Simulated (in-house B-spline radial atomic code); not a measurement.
# Al³⁺: a fraction of an electron removed from 2p

Aim: the energy of Al³⁺ as a fraction of an electron is removed from 2p, to see how far it bends away from a straight line.

Program: in-house B-spline radial atomic code version 1. Level of theory: non-relativistic LC-wPBE, spin-polarised, spherical fractional occupations, point nucleus, basis-set limit. These are calculated values, not measurements, unless marked.

**1. What is computed**

* element: aluminium (Z = 13)
* charge: +3
* electrons: 10
* configuration: [He] 2s2 2p6
* Hamiltonian: non-relativistic
* nucleus: point

Outer shells as boxes (Hund's rule):

[He] 2s2 2p6
```
[He] core
2s [↑↓]
2p [↑↓][↑↓][↑↓]
```

Where spins are not typed, each open shell is filled with up spins first.

**2. The start, at fraction 0**

Input settings:

```ini
Z = 13
electrons = 10.0
configuration = [He] 2s2 2p6
hamiltonian = nr
method = lc_wpbe
spin_polarised = True
```

**3. 0.1 electron removed from 2p**

Input settings:

```ini
Z = 13
electrons = 9.9
configuration = [He] 2s2 2p5.9
hamiltonian = nr
method = lc_wpbe
spin_polarised = True
```

**4. 0.21 electron removed from 2p**

Input settings:

```ini
Z = 13
electrons = 9.79
configuration = [He] 2s2 2p5.79
hamiltonian = nr
method = lc_wpbe
spin_polarised = True
```

**5. 0.35 electron removed from 2p**

Input settings:

```ini
Z = 13
electrons = 9.65
configuration = [He] 2s2 2p5.65
hamiltonian = nr
method = lc_wpbe
spin_polarised = True
```

**6. 0.46 electron removed from 2p**

Input settings:

```ini
Z = 13
electrons = 9.54
configuration = [He] 2s2 2p5.54
hamiltonian = nr
method = lc_wpbe
spin_polarised = True
```

**7. 0.5 electron removed from 2p**

Input settings:

```ini
Z = 13
electrons = 9.5
configuration = [He] 2s2 2p5.5
hamiltonian = nr
method = lc_wpbe
spin_polarised = True
```

**8. 0.52 electron removed from 2p**

Input settings:

```ini
Z = 13
electrons = 9.48
configuration = [He] 2s2 2p5.48
hamiltonian = nr
method = lc_wpbe
spin_polarised = True
```

**9. 0.7 electron removed from 2p**

Input settings:

```ini
Z = 13
electrons = 9.3
configuration = [He] 2s2 2p5.3
hamiltonian = nr
method = lc_wpbe
spin_polarised = True
```

**10. 0.77 electron removed from 2p**

Input settings:

```ini
Z = 13
electrons = 9.23
configuration = [He] 2s2 2p5.23
hamiltonian = nr
method = lc_wpbe
spin_polarised = True
```

**11. 0.98 electron removed from 2p**

Input settings:

```ini
Z = 13
electrons = 9.02
configuration = [He] 2s2 2p5.02
hamiltonian = nr
method = lc_wpbe
spin_polarised = True
```

**12. 1 electron removed from 2p**

Input settings:

```ini
Z = 13
electrons = 9.0
configuration = [He] 2s2 2p5
hamiltonian = nr
method = lc_wpbe
spin_polarised = True
```

How does the energy change with the fraction, and which way and how far does it bend from the straight line between the ends?

The runs gave:

| fraction | energy change (eV) | less the straight line (eV) | level 2p down (eV) | sum of <r²> (bohr²) |
| --- | --- | --- | --- | --- |
| 0 | 0.0000 | 0.0000 | -110.06 | 3.6887 |
| 0.1 | 11.1458 | -1.2897 | -112.85 | 3.6038 |
| 0.21 | 23.7293 | -2.3852 | -115.95 | 3.5125 |
| 0.35 | 40.2402 | -3.2839 | -119.93 | 3.3996 |
| 0.46 | 53.6063 | -3.5968 | -123.09 | 3.3132 |
| 0.5 | 58.5533 | -3.6241 | -124.25 | 3.2824 |
| 0.52 | 61.0441 | -3.6203 | -124.83 | 3.2670 |
| 0.7 | 83.9872 | -3.0611 | -130.10 | 3.1319 |
| 0.77 | 93.1665 | -2.5867 | -132.17 | 3.0807 |
| 0.98 | 121.5799 | -0.2877 | -138.44 | 2.9316 |
| 1 | 124.3548 | 0.0000 | -139.04 | 2.9177 |

From fraction 0 to 1 the energy changes by 124.355 eV. It sags under the straight line by up to 3.62 eV (at 0.5); exact theory is straight between whole electron numbers, so this convex bend is an error (delocalisation) that favours fractional charges. Slater's transition state, the slope from the orbital energy at fraction 0.5 (Janak's theorem), gives 124.253 eV for the whole step. The tabulated ionisation energy is 119.992 ± 0.0019 eV (measured; NIST Atomic Spectra Database), so the whole step is off by +4.36 eV, and minus the highest level at fraction 0 (110.06 eV) by -9.93 eV. Here exact exchange is taken at spherical fractional occupations, which leaves self-interaction in open p, d and f shells; that spoils the energies somewhat, at whole numbers too.

**Sources of the measured values.**

NIST Atomic Spectra Database reports: ionisation energy of Al³⁺ 119.992 eV.

Time and hardware: 11 timed runs behind this needed 0.07 to 0.23 s of wall time each (median 0.08 s), on one thread (processor not recorded).
